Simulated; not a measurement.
# Excited configurations of Au

Aim: excitation energies and quantum defects of the outer electron of Au, by total-energy differences.

The numbers are computed with a radial shooting solver on a logarithmic mesh, Libxc functionals (scalar-relativistic Kohn-Sham, PBE, spin-polarised, spherical densities, point nucleus; open shells are filled with parallel spins first), except any that are marked as measured or tabulated.

1 further run of the same task is left out (it didn't finish).

### 1 Starting point

```
element       : gold (Z = 79)
charge        : 0
electrons     : 79
configuration : [Xe] 4f14 5d10 6s1
```

Outer shells as boxes (Hund's rule):

Au
```
[Xe] core
4f [↑↓][↑↓][↑↓][↑↓][↑↓][↑↓][↑↓]
5d [↑↓][↑↓][↑↓][↑↓][↑↓]
6s [↑ ]
```

### 2 Ground configuration: [Xe] 4f14 5d10 6s1

The run's settings:

```text
Z 79
configuration [Xe] 4f14 5d10 6s1
relativity scalar-relativistic
functional pbe,pbe
spin polarised
nucleus point
c 137.035999084
```

### 3 The ion: [Xe] 4f14 5d10

The run's settings:

```text
Z 79
configuration [Xe] 4f14 5d10
relativity scalar-relativistic
functional pbe,pbe
spin polarised
nucleus point
c 137.035999084
```

### 4 Outer electron in 5f: [Xe] 4f14 5d10 5f1

The run's settings:

```text
Z 79
configuration [Xe] 4f14 5d10 5f1
relativity scalar-relativistic
functional pbe,pbe
spin polarised
nucleus point
c 137.035999084
```

### 5 Outer electron in 6p: [Xe] 4f14 5d10 6p1

The run's settings:

```text
Z 79
configuration [Xe] 4f14 5d10 6p1
relativity scalar-relativistic
functional pbe,pbe
spin polarised
nucleus point
c 137.035999084
```

### 6 Outer electron in 6d: [Xe] 4f14 5d10 6d1

The run's settings:

```text
Z 79
configuration [Xe] 4f14 5d10 6d1
relativity scalar-relativistic
functional pbe,pbe
spin polarised
nucleus point
c 137.035999084
```

### 7 Outer electron in 7s: [Xe] 4f14 5d10 7s1

The run's settings:

```text
Z 79
configuration [Xe] 4f14 5d10 7s1
relativity scalar-relativistic
functional pbe,pbe
spin polarised
nucleus point
c 137.035999084
```

### 8 Outer electron in 7p: [Xe] 4f14 5d10 7p1

The run's settings:

```text
Z 79
configuration [Xe] 4f14 5d10 7p1
relativity scalar-relativistic
functional pbe,pbe
spin polarised
nucleus point
c 137.035999084
```

### 9 Outer electron in 7d: [Xe] 4f14 5d10 7d1

The run's settings:

```text
Z 79
configuration [Xe] 4f14 5d10 7d1
relativity scalar-relativistic
functional pbe,pbe
spin polarised
nucleus point
c 137.035999084
```

### 10 Outer electron in 7f: [Xe] 4f14 5d10 7f1

The run's settings:

```text
Z 79
configuration [Xe] 4f14 5d10 7f1
relativity scalar-relativistic
functional pbe,pbe
spin polarised
nucleus point
c 137.035999084
```

Q: Predict the outcome of this session. Wanted: for each run, outer orbital; excitation; binding; n*; quantum defect; <r>.

As calculated:

```csv
outer orbital,excitation (eV),binding (eV),n*,quantum defect,<r> (bohr)
6p,5.284,4.302,1.778,4.222,4.470
6d,7.934,1.652,2.869,3.131,10.08
7s,6.832,2.754,2.223,4.777,7.999
7p,7.687,1.899,2.677,4.323,10.85
7d,8.550,1.037,3.623,3.377,19.11
7f,9.097,0.489,5.273,1.727,42.56
```

Binding is E(ion) − E, and n* = 1/√(2·binding) in atomic units. The Δ-SCF energy to the ion that was run is 9.587 eV (NIST's first ionisation energy, to the ion's ground state: 9.226 eV, measured). Mean quantum defects: p 4.27, d 3.25, s 4.78, f 1.73. They fall with l, since high-l orbitals stay out of the core. Self-interaction in the functional shifts them, so they are the method's values and not measured ones.

**Sources of the measured values.**

From NIST: ionisation energy of Au 9.22555 eV.

Time and hardware: 9 timed runs behind this (1 unconverged or failed) lasted 0.32 to 3.2 s of wall time each (median 0.45 s), on one thread (processor not recorded).
